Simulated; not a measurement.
# AsBr− (doublet): the correlation ladder at distance As1–Br2 = 2.632 Å, aug-cc-pVDZ

Aim: climb from Hartree-Fock through coupled cluster and multireference methods for AsBr− (doublet) at one geometry and basis, and see what each rung misses.

The runs use an electronic-structure code, Gaussian basis; aug-cc-pVDZ, core rule «outside noble gas», up to 28 orbitals frozen.

The runs, in order: UHF; CCSD(T) on ROHF; CCSD(T) on UHF; BCCD(T) on ROHF; CISD; CCSDT(Q) on ROHF; CCSDT(Q) on UHF; CASSCF and MRCISD+Q, 3 electrons in 3 orbitals; CASSCF and NEVPT2, 3 electrons in 3 orbitals; CASSCF and MRCISD+Q, 13 electrons in 8 orbitals; CASSCF and MRCISD+Q(relaxed), 13 electrons in 8 orbitals; CASSCF and NEVPT2, 13 electrons in 8 orbitals.

20 further runs of the same task are left out: 1 for a known fault of the program, 18 that didn't finish, 1 set aside as unsound or not needed.

## Step 1: The system

The geometry derives from a PBE0/def2-TZVPD stationary point (not a proven minimum). One bond is set to the value named and the two fragments are kept rigid. No spin-orbit coupling is included. The filled d shell of As, Br may be among the frozen orbitals whatever the setting's name suggests; the logs give the count.

2 atoms, charge -1, spin multiplicity 2.

Atoms are counted from 1 here; the program's logs count them from 0.

Bond lengths: As1–Br2 2.632 Å.

In the tables R marks a restricted open-shell determinant and U an unrestricted one; 'pair' is the active space of 3 electrons in 3 orbitals; 'valence' is the active space of 13 electrons in 8 orbitals; energies count from the table's Hartree-Fock row.

## Step 2: UHF

File in.yaml:

```yaml
crystal:
  periodic: [false, false, false]
  atoms:
    - {symbol: As, position_ang: [0.000000, 0.000000, 0.000000]}
    - {symbol: Br, position_ang: [0.000000, 0.000000, 2.632000]}
basis:
  gaussian: {orbitals: aug-cc-pVDZ}
total_charge: -1
magnetization: {spin_polarized: true, initial_magnetization: 1}
hamiltonian: {xc: hf}
output: {orbitals: {seedname: orbitals}}
```

Started as:

```bash
> dft run in.yaml --threads 1 --pin off --events-out ev --progress --plain --max-ram 2393MiB
```

Standard output:

```text
Functional definition: HF
  name "HF"
  cite "Fock, Z. Phys. 61, 126 (1930) doi:10.1007/BF01340294"
  parent pbe
  exchange = exact_x
  correlation = 0
819 factors; integrals over basis functions are off by at most 6.2e-4 eV
mean field evaluation 1: about -130793.2157 eV, gradient 1.0e1 eV
mean field evaluation 2: about -130793.2159 eV, gradient 1.0e1 eV
mean field evaluation 4: about -130794.3130 eV, gradient 1.3e0 eV
mean field evaluation 8: about -130794.3574 eV, gradient 3.1e-3 eV
mean field evaluation 16: about -130794.3868 eV, gradient 2.4e-2 eV
mean field evaluation 32: about -130793.8502 eV, gradient 3.8e0 eV
mean field evaluation 64: about -130793.9851 eV, gradient 1.6e0 eV
mean field evaluation 96: about -130794.3445 eV, gradient 4.0e-1 eV
mean field evaluation 128: about -130794.3573 eV, gradient 4.5e-2 eV
mean field evaluation 160: about -130794.3574 eV, gradient 6.3e-3 eV
mean field evaluation 192: about -130791.3456 eV, gradient 6.6e0 eV
mean field -130794.38690927 eV, -4806.6050632959 hartree, gradient 1.5e-5 eV, S^2 1.072482; 9 other end points of the search recorded, 0 dependent functions left out
reference -130794.38690927 eV, -4806.6050632959 hartree; 35, 34 occupied and 37, 38 virtual orbitals, 819 factors
Total energy: -130794.38690927 eV, -4806.6050632959 hartree
```

Run time: 9 s. Hardware: 1 thread of AMD EPYC 9R45, shared host.

From the report: ⟨S²⟩ of the determinant 1.072 (pure doublet: 0.75).

## Step 3: CCSD(T) on ROHF

in.yaml: that of step 2 with these lines changed.

```diff
@@ -8,4 +8,3 @@
 total_charge: -1
-magnetization: {spin_polarized: true, initial_magnetization: 1}
-hamiltonian: {xc: hf}
-output: {orbitals: {seedname: orbitals}}
+magnetization: {spin_polarized: false, initial_magnetization: 1}
+correlation: {method: ccsd_t, electrons: outside_noble_gas}
```

Same command.

Standard output, cut to the lines that bear on the results:

```text
Functional definition: HF
  name "HF"
  cite "Fock, Z. Phys. 61, 126 (1930) doi:10.1007/BF01340294"
  parent pbe
[...]
819 factors; integrals over basis functions are off by at most 6.2e-4 eV
[...]
mean field -130794.25952455 eV, -4806.6003819939 hartree, gradient 2.6e-6 eV, S^2 0.750000; 7 other end points of the search recorded, 0 dependent functions left out
[...]
determinant -130794.25952455 eV, -4806.6003819939 hartree, with singles and doubles -130800.82016829 eV, -4806.8414812044 hartree
determinant -130792.23741624 eV, -4806.5260708841 hartree, with singles and doubles -130798.97834299 eV, -4806.7737953732 hartree
determinant -130790.56934636 eV, -4806.4647704466 hartree, with singles and doubles -130797.29546329 eV, -4806.7119506849 hartree
28 core orbitals not correlated: weight in the atoms' cores, before any rotation towards them, 1.000 or more for the frozen orbitals, at most 0.000 for the correlated occupied ones
reference -130794.25952455 eV, -4806.6003819939 hartree; 7, 6 occupied and 37, 38 virtual orbitals, 819 factors
second order -5.79888906 eV of doubles, -0.05956915 eV of singles
cycle   1  -6.56080432 eV  change   -1.6e-4 eV  update   7.0e-4
[...]
cycle   7  -6.56095619 eV  change    4.5e-6 eV  update   4.9e-6
perturbative correction -0.22164318 eV, -0.0081452367 hartree
Total energy: -130801.04212392 eV, -4806.8496379234 hartree
```

It took 14 s on 1 thread of AMD EPYC 9R45, shared host.

From the report: correlation -6.7826 eV; T1 0.020; largest double amplitude 0.04.

## Step 4: CCSD(T) on UHF

in.yaml: that of step 3 with these lines changed.

```diff
@@ -8,3 +8,3 @@
 total_charge: -1
-magnetization: {spin_polarized: false, initial_magnetization: 1}
+magnetization: {spin_polarized: true, initial_magnetization: 1}
 correlation: {method: ccsd_t, electrons: outside_noble_gas}
```

Launched as before.

Standard output, cut to the lines that bear on the results:

```text
Functional definition: HF
  name "HF"
  cite "Fock, Z. Phys. 61, 126 (1930) doi:10.1007/BF01340294"
  parent pbe
[...]
819 factors; integrals over basis functions are off by at most 6.2e-4 eV
[...]
mean field -130794.38690927 eV, -4806.6050632959 hartree, gradient 3.0e-6 eV, S^2 1.072482; 19 other end points of the search recorded, 0 dependent functions left out
determinant -130794.38690927 eV, -4806.6050632959 hartree, with singles and doubles -130800.78008420 eV, -4806.8400081412 hartree
determinant -130793.72433397 eV, -4806.5807141030 hartree, with singles and doubles -130799.98209265 eV, -4806.8106824926 hartree
determinant -130793.66697507 eV, -4806.5786062023 hartree, with singles and doubles -130799.88748316 eV, -4806.8072056581 hartree
determinant -130792.33406072 eV, -4806.5296225033 hartree, with singles and doubles -130798.98308675 eV, -4806.7739697031 hartree
determinant -130790.90815695 eV, -4806.4772215063 hartree, with singles and doubles -130797.07962860 eV, -4806.7040189064 hartree
determinant -130794.35744257 eV, -4806.6039804146 hartree, with singles and doubles -130800.82483081 eV, -4806.8416525490 hartree
28 core orbitals not correlated: weight in the atoms' cores, before any rotation towards them, 1.000 or more for the frozen orbitals, at most 0.000 for the correlated occupied ones
reference -130794.38690927 eV, -4806.6050632959 hartree; 7, 6 occupied and 37, 38 virtual orbitals, 819 factors
second order -5.62838290 eV of doubles, -0.00000000 eV of singles
cycle   1  -6.39746354 eV  change   -4.3e-3 eV  update   9.7e-3
[...]
cycle  14  -6.42875019 eV  change   -1.8e-6 eV  update   1.1e-5
perturbative correction -0.22034303 eV, -0.0080974570 hartree
Total energy: -130801.03600249 eV, -4806.8494129649 hartree
```

It took 34 s on 1 thread of AMD EPYC 9R45, shared host.

From the report: ⟨S²⟩ of the determinant 1.072 (pure doublet: 0.75); correlation -6.6491 eV; T1 0.065; largest double amplitude 0.03.

## Step 5: BCCD(T) on ROHF

in.yaml: that of step 4 with these lines changed.

```diff
@@ -8,3 +8,3 @@
 total_charge: -1
-magnetization: {spin_polarized: true, initial_magnetization: 1}
-correlation: {method: ccsd_t, electrons: outside_noble_gas}
+magnetization: {spin_polarized: false, initial_magnetization: 1}
+correlation: {method: bccd_t, electrons: outside_noble_gas}
```

The command is unchanged.

Standard output, cut to the lines that bear on the results:

```text
Functional definition: HF
  name "HF"
  cite "Fock, Z. Phys. 61, 126 (1930) doi:10.1007/BF01340294"
  parent pbe
[...]
819 factors; integrals over basis functions are off by at most 6.2e-4 eV
[...]
mean field -130794.25952455 eV, -4806.6003819939 hartree, gradient 2.6e-6 eV, S^2 0.750000; 7 other end points of the search recorded, 0 dependent functions left out
[...]
determinant -130794.25952455 eV, -4806.6003819939 hartree, with singles and doubles -130800.82016829 eV, -4806.8414812044 hartree
determinant -130792.23741624 eV, -4806.5260708841 hartree, with singles and doubles -130798.97834299 eV, -4806.7737953732 hartree
determinant -130790.56934636 eV, -4806.4647704466 hartree, with singles and doubles -130797.29546329 eV, -4806.7119506849 hartree
28 core orbitals not correlated: weight in the atoms' cores, before any rotation towards them, 1.000 or more for the frozen orbitals, at most 0.000 for the correlated occupied ones
reference -130794.25952455 eV, -4806.6003819939 hartree; 7, 6 occupied and 37, 38 virtual orbitals, 819 factors
second order -5.79888906 eV of doubles, -0.05956915 eV of singles
cycle   1  -6.55319293 eV  change    7.5e-3 eV  update   9.1e-3
[...]
cycle   9  -6.55231401 eV  change    1.2e-6 eV  update   7.2e-6
perturbative correction -0.23017251 eV, -0.0084586836 hartree
Total energy: -130801.04201107 eV, -4806.8496337761 hartree
```

Run time: 15 s. Hardware: 1 thread of AMD EPYC 9R45, shared host.

From the report: correlation -6.7825 eV; largest double amplitude 0.04.

## Step 6: CISD

in.yaml: that of step 5 with these lines changed.

```diff
@@ -9,2 +9,2 @@
 magnetization: {spin_polarized: false, initial_magnetization: 1}
-correlation: {method: bccd_t, electrons: outside_noble_gas}
+correlation: {active_space: {ras: {orbitals: [6, 1, 37], electrons: 13, max_holes: 2, max_particles: 2}, fixed_orbitals: true}}
```

Same command.

Standard output:

```text
Functional definition: HF
  name "HF"
  cite "Fock, Z. Phys. 61, 126 (1930) doi:10.1007/BF01340294"
  parent pbe
  exchange = exact_x
  correlation = 0
819 factors; integrals over basis functions are off by at most 6.2e-4 eV
mean field evaluation 1: about -130793.2331 eV, gradient 1.4e1 eV
mean field evaluation 2: about -130793.2333 eV, gradient 1.4e1 eV
mean field evaluation 4: about -130794.2461 eV, gradient 1.1e0 eV
mean field evaluation 8: about -130794.2595 eV, gradient 2.2e-4 eV
mean field evaluation 16: about -130790.5693 eV, gradient 2.6e-2 eV
mean field evaluation 32: about -130794.2595 eV, gradient 2.1e-6 eV
mean field -130794.25952455 eV, -4806.6003819939 hartree, gradient 2.6e-6 eV, S^2 0.750000; 6 other end points of the search recorded, 0 dependent functions left out
reference -130794.25952455 eV, -4806.6003819939 hartree; 35, 34 occupied and 37, 38 virtual orbitals, 819 factors
state -130800.20863908 eV, -4806.8190079203 hartree
Total energy: -130800.20863908 eV, -4806.8190079203 hartree
```

Wall time 9 s (1 thread of AMD EPYC 9R45, shared host).

From the report: 33,497 determinants.

## Step 7: CCSDT(Q) on ROHF

in.yaml: that of step 6 with these lines changed.

```diff
@@ -9,2 +9,2 @@
 magnetization: {spin_polarized: false, initial_magnetization: 1}
-correlation: {active_space: {ras: {orbitals: [6, 1, 37], electrons: 13, max_holes: 2, max_particles: 2}, fixed_orbitals: true}}
+correlation: {method: ccsdt_q, electrons: outside_noble_gas}
```

Launched as before.

Standard output, cut to the lines that bear on the results:

```text
Functional definition: HF
  name "HF"
  cite "Fock, Z. Phys. 61, 126 (1930) doi:10.1007/BF01340294"
  parent pbe
[...]
1269 factors; integrals over basis functions are off by at most 1.6e-7 eV
[...]
mean field -130794.25955307 eV, -4806.6003830421 hartree, gradient 1.8e-6 eV, S^2 0.750000; 8 other end points of the search recorded, 0 dependent functions left out
[...]
determinant -130794.25955307 eV, -4806.6003830421 hartree, with singles and doubles -130800.82019621 eV, -4806.8414822306 hartree
determinant -130792.23744521 eV, -4806.5260719487 hartree, with singles and doubles -130798.97837277 eV, -4806.7737964675 hartree
determinant -130790.56937301 eV, -4806.4647714260 hartree, with singles and doubles -130797.29549151 eV, -4806.7119517218 hartree
28 core orbitals not correlated: weight in the atoms' cores, before any rotation towards them, 1.000 or more for the frozen orbitals, at most 0.000 for the correlated occupied ones
reference -130794.25955307 eV, -4806.6003830421 hartree; 7, 6 occupied and 37, 38 virtual orbitals, 1269 factors
second order -5.79889185 eV of doubles, -0.05956926 eV of singles
cycle   1  -6.34399135 eV  change   -4.8e-1 eV  update   8.8e-2
[...]
cycle  18  -6.81136410 eV  change    2.5e-7 eV  update   1.5e-6
perturbative correction -0.01758638 eV, -0.0006462876 hartree
Total energy: -130801.08850356 eV, -4806.8513423436 hartree
```

Run time: 59 s. Hardware: 1 thread of AMD EPYC 9R45, shared host; peak memory 1 GiB.

From the report: correlation -6.8290 eV; T1 0.022; largest double amplitude 0.05.

## Step 8: CCSDT(Q) on UHF

in.yaml: that of step 7 with these lines changed.

```diff
@@ -8,3 +8,3 @@
 total_charge: -1
-magnetization: {spin_polarized: false, initial_magnetization: 1}
+magnetization: {spin_polarized: true, initial_magnetization: 1}
 correlation: {method: ccsdt_q, electrons: outside_noble_gas}
```

Same command.

Standard output, cut to the lines that bear on the results:

```text
Functional definition: HF
  name "HF"
  cite "Fock, Z. Phys. 61, 126 (1930) doi:10.1007/BF01340294"
  parent pbe
[...]
1269 factors; integrals over basis functions are off by at most 1.6e-7 eV
[...]
mean field -130794.38693889 eV, -4806.6050643847 hartree, gradient 1.3e-6 eV, S^2 1.072484; 19 other end points of the search recorded, 0 dependent functions left out
determinant -130794.38693889 eV, -4806.6050643847 hartree, with singles and doubles -130800.78011173 eV, -4806.8400091528 hartree
determinant -130793.72436333 eV, -4806.5807151818 hartree, with singles and doubles -130799.98212182 eV, -4806.8106835647 hartree
determinant -130793.66700632 eV, -4806.5786073505 hartree, with singles and doubles -130799.88751344 eV, -4806.8072067709 hartree
determinant -130792.33409023 eV, -4806.5296235878 hartree, with singles and doubles -130798.98311623 eV, -4806.7739707865 hartree
determinant -130790.90818707 eV, -4806.4772226133 hartree, with singles and doubles -130797.07957942 eV, -4806.7040170989 hartree
determinant -130794.35747138 eV, -4806.6039814736 hartree, with singles and doubles -130800.82485833 eV, -4806.8416535603 hartree
28 core orbitals not correlated: weight in the atoms' cores, before any rotation towards them, 1.000 or more for the frozen orbitals, at most 0.000 for the correlated occupied ones
reference -130794.38693889 eV, -4806.6050643847 hartree; 7, 6 occupied and 37, 38 virtual orbitals, 1269 factors
second order -5.62838265 eV of doubles, -0.00000000 eV of singles
cycle   1  -6.12007515 eV  change   -4.9e-1 eV  update   9.1e-2
[...]
cycle   6  -6.68421434 eV  change   -4.4e-7 eV  update   6.2e-7
perturbative correction -0.02027723 eV, -0.0007451745 hartree
Total energy: -130801.09143047 eV, -4806.8514499055 hartree
```

Run time: 2.3 min. Hardware: 1 thread of AMD EPYC 9R45, shared host; peak memory 0.97 GiB.

From the report: ⟨S²⟩ of the determinant 1.072 (pure doublet: 0.75); correlation -6.7045 eV; T1 0.075; largest double amplitude 0.03.

## Step 9: CASSCF and MRCISD+Q, 3 electrons in 3 orbitals

File in.yaml:

```yaml
crystal:
  periodic: [false, false, false]
  atoms:
    - {symbol: As, position_ang: [0.000000, 0.000000, 0.000000]}
    - {symbol: Br, position_ang: [0.000000, 0.000000, 2.632000]}
basis:
  gaussian: {orbitals: aug-cc-pVDZ}
total_charge: -1
magnetization: {spin_polarized: false, initial_magnetization: 1}
correlation: {method: fic_mrcisd_q, electrons: outside_noble_gas, active_space: {window: {electrons: 3, orbitals: 3}}}
```

Same command.

Standard output, cut to the lines that bear on the results:

```text
Functional definition: HF
  name "HF"
  cite "Fock, Z. Phys. 61, 126 (1930) doi:10.1007/BF01340294"
  parent pbe
[...]
819 factors; integrals over basis functions are off by at most 6.2e-4 eV
[...]
mean field -130794.25952455 eV, -4806.6003819939 hartree, gradient 2.6e-6 eV, S^2 0.750000; 6 other end points of the search recorded, 0 dependent functions left out
reference -130794.25952455 eV, -4806.6003819939 hartree; 35, 34 occupied and 37, 38 virtual orbitals, 819 factors
state -130794.56296722 eV, -4806.6115333062 hartree
contracted CI cycle   1: correlation 0.00000000 eV, 0.0000000000 hartree, residual 1.79e1 eV
contracted CI cycle   2: correlation -5.56767047 eV, -0.2046081160 hartree, residual 2.69e0 eV
contracted CI cycle   3: correlation -5.71920625 eV, -0.2101769532 hartree, residual 6.91e-1 eV
[...]
contracted CI cycle   4: correlation -5.70549705 eV, -0.2096731494 hartree, residual 3.12e-1 eV
contracted CI cycle   5: correlation -5.70849293 eV, -0.2097832457 hartree, residual 1.51e-1 eV
contracted CI cycle   6: correlation -5.70913105 eV, -0.2098066965 hartree, residual 6.69e-2 eV
contracted CI cycle   7: correlation -5.70927080 eV, -0.2098118321 hartree, residual 3.44e-2 eV
contracted CI cycle   8: correlation -5.70930919 eV, -0.2098132430 hartree, residual 1.72e-2 eV
contracted CI cycle   9: correlation -5.70931753 eV, -0.2098135492 hartree, residual 6.94e-3 eV
contracted CI cycle  10: correlation -5.70931868 eV, -0.2098135917 hartree, residual 2.41e-3 eV
contracted CI cycle  11: correlation -5.70931881 eV, -0.2098135965 hartree, residual 8.69e-4 eV
state -130794.54243553 eV, -4806.6107787806 hartree; corrected -130800.93759443 eV, -4806.8457965355 hartree
state -130794.56296722 eV, -4806.6115333062 hartree; corrected -130800.98139412 eV, -4806.8474061445 hartree
Total energy: -130800.98139412 eV, -4806.8474061445 hartree
```

Wall time 18 s (1 thread of AMD EPYC 9R45, shared host).

From the report: 5 determinants; active occupations 1.96, 1.00, 0.04.

## Step 10: CASSCF and NEVPT2, 3 electrons in 3 orbitals

in.yaml: that of step 9 with these lines changed.

```diff
@@ -9,2 +9,2 @@
 magnetization: {spin_polarized: false, initial_magnetization: 1}
-correlation: {method: fic_mrcisd_q, electrons: outside_noble_gas, active_space: {window: {electrons: 3, orbitals: 3}}}
+correlation: {method: sc_nevpt2, electrons: outside_noble_gas, active_space: {window: {electrons: 3, orbitals: 3}}}
```

Launched as before.

Standard output, cut to the lines that bear on the results:

```text
Functional definition: HF
  name "HF"
  cite "Fock, Z. Phys. 61, 126 (1930) doi:10.1007/BF01340294"
  parent pbe
[...]
819 factors; integrals over basis functions are off by at most 6.2e-4 eV
[...]
mean field -130794.25952455 eV, -4806.6003819939 hartree, gradient 2.6e-6 eV, S^2 0.750000; 6 other end points of the search recorded, 0 dependent functions left out
reference -130794.25952455 eV, -4806.6003819939 hartree; 35, 34 occupied and 37, 38 virtual orbitals, 819 factors
state -130794.56296722 eV, -4806.6115333062 hartree
state -130794.56296722 eV, -4806.6115333062 hartree; corrected -130800.19176767 eV, -4806.8183879075 hartree
state -130794.54243553 eV, -4806.6107787806 hartree
state -130794.54243553 eV, -4806.6107787806 hartree; corrected -130800.02721482 eV, -4806.8123407020 hartree
state -130794.56296722 eV, -4806.6115333062 hartree; corrected -130800.19176767 eV, -4806.8183879075 hartree
Total energy: -130800.19176767 eV, -4806.8183879075 hartree
```

Wall time 17 s (1 thread of AMD EPYC 9R45, shared host).

From the report: 5 determinants; active occupations 1.96, 1.00, 0.04.

## Step 11: CASSCF and MRCISD+Q, 13 electrons in 8 orbitals

File in.yaml:

```yaml
crystal:
  periodic: [false, false, false]
  atoms:
    - {symbol: As, position_ang: [0.000000, 0.000000, 0.000000]}
    - {symbol: Br, position_ang: [0.000000, 0.000000, 2.632000]}
basis:
  gaussian: {orbitals: aug-cc-pVDZ}
total_charge: -1
magnetization: {spin_polarized: false, initial_magnetization: 1}
correlation: {method: fic_mrcisd_q, electrons: outside_noble_gas, active_space: {window: {electrons: 13, orbitals: 8}, shells: [{species: As, l: s, shell: 4}, {species: As, l: p, shell: 4}, {species: Br, l: s, shell: 4}, {species: Br, l: p, shell: 4}]}}
```

Same command.

Standard output, cut to the lines that bear on the results:

```text
Functional definition: HF
  name "HF"
  cite "Fock, Z. Phys. 61, 126 (1930) doi:10.1007/BF01340294"
  parent pbe
[...]
1269 factors; integrals over basis functions are off by at most 1.6e-7 eV
[...]
mean field -130794.25955307 eV, -4806.6003830421 hartree, gradient 1.8e-6 eV, S^2 0.750000; 7 other end points of the search recorded, 0 dependent functions left out
reference -130794.25955307 eV, -4806.6003830421 hartree; 35, 34 occupied and 37, 38 virtual orbitals, 1269 factors
state -130794.68470697 eV, -4806.6160071595 hartree
contracted CI cycle   1: correlation 0.00000000 eV, 0.0000000000 hartree, residual 1.79e1 eV
contracted CI cycle   2: correlation -5.44655155 eV, -0.2001570776 hartree, residual 3.14e0 eV
contracted CI cycle   3: correlation -5.64663942 eV, -0.2075101714 hartree, residual 6.53e-1 eV
contracted CI cycle   4: correlation -5.65586999 eV, -0.2078493885 hartree, residual 1.54e-1 eV
contracted CI cycle   5: correlation -5.65637217 eV, -0.2078678432 hartree, residual 3.72e-2 eV
contracted CI cycle   6: correlation -5.65640136 eV, -0.2078689161 hartree, residual 8.80e-3 eV
contracted CI cycle   7: correlation -5.65640310 eV, -0.2078689798 hartree, residual 2.27e-3 eV
contracted CI cycle   8: correlation -5.65640322 eV, -0.2078689842 hartree, residual 6.18e-4 eV
state -130794.68470697 eV, -4806.6160071595 hartree; corrected -130800.99267656 eV, -4806.8478207662 hartree
Total energy: -130800.99267656 eV, -4806.8478207662 hartree
Checks for a lower state left out: starts, orbital_swaps
```

It took 7.5 s on 1 thread of AMD EPYC 9R45, shared host.

From the report: 56 determinants; active occupations 2.00, 2.00, 2.00, 2.00, 1.99, 1.97, 1.00, 0.04.

(Continued in part 2 of 2.)
